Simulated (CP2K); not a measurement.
# B3LYP/6-31G(d) (spherical functions) run of C2H5Br (bromoethane)

Wanted: a single-point energy of C2H5Br (bromoethane). 

The calculation is run with CP2K 2026.2.

3 further runs of the same task are left out: 3 that didn't finish.

**The experiment to reproduce.**

From NIST CCCBDB, for the gas: dipole moment 2.03 D.

The results are compared with them further down.

### 1 The system as given

C2H5Br has 8 atoms, charge 0, and is taken as a singlet. SMILES: `CCBr`. The coordinates come from a PBE0-D4/def2-TZVP relaxation.

Bond lengths: C1–C2 1.506 Å, C2–Br3 1.950 Å, C1–H4 1.095 Å, C1–H5 1.091 Å, C1–H6 1.091 Å, C2–H7 1.088 Å, C2–H8 1.088 Å. Some angles: C1–C2–Br3 111.6°, C1–C2–H7 112.5°, C1–C2–H8 112.5°, Br3–C2–H7 105.3°, Br3–C2–H8 105.3°, C2–C1–H4 109.4°, C2–C1–H5 111.3°, C2–C1–H6 111.3°, H7–C2–H8 109.2°, H4–C1–H5 108.3°.

### 2 The energy at B3LYP/6-31G(d) (spherical functions)

molecule.inp reads:

```
&FORCE_EVAL
  METHOD Quickstep
  &DFT
    BASIS_SET_FILE_NAME ./6_31gs.basis
    POTENTIAL_FILE_NAME POTENTIAL
    # Quickstep
    &QS
      METHOD GAPW
      EPS_DEFAULT 1.0E-10
    &END QS
    &MGRID
      CUTOFF 280
      REL_CUTOFF 50
      NGRIDS 4
    &END MGRID
    # isolated system
    &POISSON
      PERIODIC NONE
      POISSON_SOLVER MULTIPOLE
    &END POISSON
    &SCF
      SCF_GUESS ATOMIC
      EPS_SCF 1.0E-07
      MAX_SCF 100
      ADDED_MOS 3
      &DIAGONALIZATION
        ALGORITHM STANDARD
      &END DIAGONALIZATION
      &MIXING
        METHOD DIRECT_P_MIXING
        ALPHA 0.4
      &END MIXING
    &END SCF
    # exchange and correlation
    &XC
      &XC_FUNCTIONAL
        &HYB_GGA_XC_B3LYP
        &END HYB_GGA_XC_B3LYP
      &END XC_FUNCTIONAL
      # exact exchange
      &HF
        FRACTION 0.2
        &SCREENING
          EPS_SCHWARZ 1.0E-10
        &END SCREENING
        &MEMORY
          MAX_MEMORY 1050
        &END MEMORY
      &END HF
    &END XC
    &PRINT
      &MOMENTS
        PERIODIC F
        REFERENCE COM
        MAX_MOMENT 1
      &END MOMENTS
      &MO ON
        ENERGIES T
        OCCUPATION_NUMBERS T
        NDIGITS 6
        &EACH
          QS_SCF 0
        &END EACH
        ADD_LAST NUMERIC
      &END MO
      &LOWDIN ON
      &END LOWDIN
      &HIRSHFELD OFF
      &END HIRSHFELD
      &MO_MOLDEN ON
        NDIGITS 8
      &END MO_MOLDEN
    &END PRINT
  &END DFT
  # structure
  &SUBSYS
    # vacuum box
    &CELL
      ABC 10.4 9.7 9.2
      PERIODIC NONE
    &END CELL
    &COORD
      C     -0.429100     0.590100    -0.328800
      C      0.243000    -0.639200     0.222500
      Br     1.994500    -0.223400     0.972400
      H     -1.406200     0.316400    -0.739300
      H      0.162900     1.040400    -1.126700
      H     -0.582800     1.339300     0.449000
      H      0.428800    -1.390300    -0.542500
      H     -0.318900    -1.090600     1.037600
    &END COORD
    &TOPOLOGY
      &CENTER_COORDINATES
      &END CENTER_COORDINATES
    &END TOPOLOGY
    &KIND C
      BASIS_SET 6-31Gs
      POTENTIAL ALL
      LEBEDEV_GRID 194
      RADIAL_GRID 100
    &END KIND
    &KIND Br
      BASIS_SET 6-31Gs
      POTENTIAL ALL
      LEBEDEV_GRID 194
      RADIAL_GRID 100
    &END KIND
    &KIND H
      BASIS_SET 6-31Gs
      POTENTIAL ALL
      LEBEDEV_GRID 194
      RADIAL_GRID 100
    &END KIND
  &END SUBSYS
&END FORCE_EVAL

&GLOBAL
  PROJECT molecule
  RUN_TYPE ENERGY
  PRINT_LEVEL MEDIUM
&END GLOBAL
```

The run is started by

```
$ OMP_NUM_THREADS=1 cp2k.psmp molecule.inp > molecule.out
```

Output:

```text
CP2K| version string:                                       CP2K version 2026.2
[...]
 GLOBAL| Method name                                                        CP2K
[...]
 GLOBAL| Run type                                                         ENERGY
[...]
 DFT| Spin restricted Kohn-Sham (RKS) calculation                            RKS
 DFT| Multiplicity                                                             1
[...]
 DFT| Charge                                                                   0
[...]
 FUNCTIONAL| HYB_GGA_XC_B3LYP:
[...]
 QS| Method:                                                                GAPW
[...]
 QS| Density cutoff [a.u.]:                                                140.0
[...]
 QS| Relative density cutoff [a.u.]:                                        25.0
[...]
                             - Atoms:                                          8
[...]
                             - Spherical basis functions:                     70
[...]
 Number of electrons:                                                         52
[...]
     1 P_Mix/Diag. 0.40E+00    5.0     0.45580761     -2653.4494672900 -2.65E+03
[...]
    14 DIIS/Diag.  0.16E-06    1.2     0.00000008     -2653.1021451838  4.55E-13
  *** SCF run converged in    14 steps ***
[...]
  Overlap energy of the core charge distribution:               0.00000452984003
  Self energy of the core charge distribution:               -756.41010287845097
  Core Hamiltonian energy:                                  -2086.81694490087330
  Hartree energy:                                             124.46048773709842
  Exchange-correlation energy:                                -13.05024763189348
  Hartree-Fock Exchange energy:                               -20.34230599672776
[...]
                     Mulliken Population Analysis
 #  Atom  Element  Kind  Atomic population                           Net charge
       1     C        1          6.443018                             -0.443018
       2     C        1          6.324498                             -0.324498
       3     Br       2         35.118561                             -0.118561
       4     H        3          0.841416                              0.158584
       5     H        3          0.826945                              0.173055
       6     H        3          0.828431                              0.171569
       7     H        3          0.808098                              0.191902
       8     H        3          0.809032                              0.190968
 # Total charge                             52.000000                 -0.000000
[...]
  Dipole moment [Debye]
    X= -0.2060101E+01 Y= -0.2942565E+00 Z= -0.9300724E+00  Total=      2.2793939
 ENERGY| Total FORCE_EVAL ( QS ) energy [hartree]          -2653.102145183829180
[...]
```

Wall time 21 s (1 thread of Arm Neoverse V2, shared host); peak memory 0.56 GiB.

### 3 What came out

At B3LYP/6-31G* (spherical functions):

| quantity | value |
| --- | --- |
| total energy | -2653.10215 Eh |
| dipole moment | 2.28 D |
| HOMO energy | -7.45 eV |
| LUMO energy | 0.11 eV |
| HOMO–LUMO gap | 7.56 eV |

In words: The measured dipole moment is 2.03 D (NIST CCCBDB); the computed value is 0.25 D (12 %) too high.
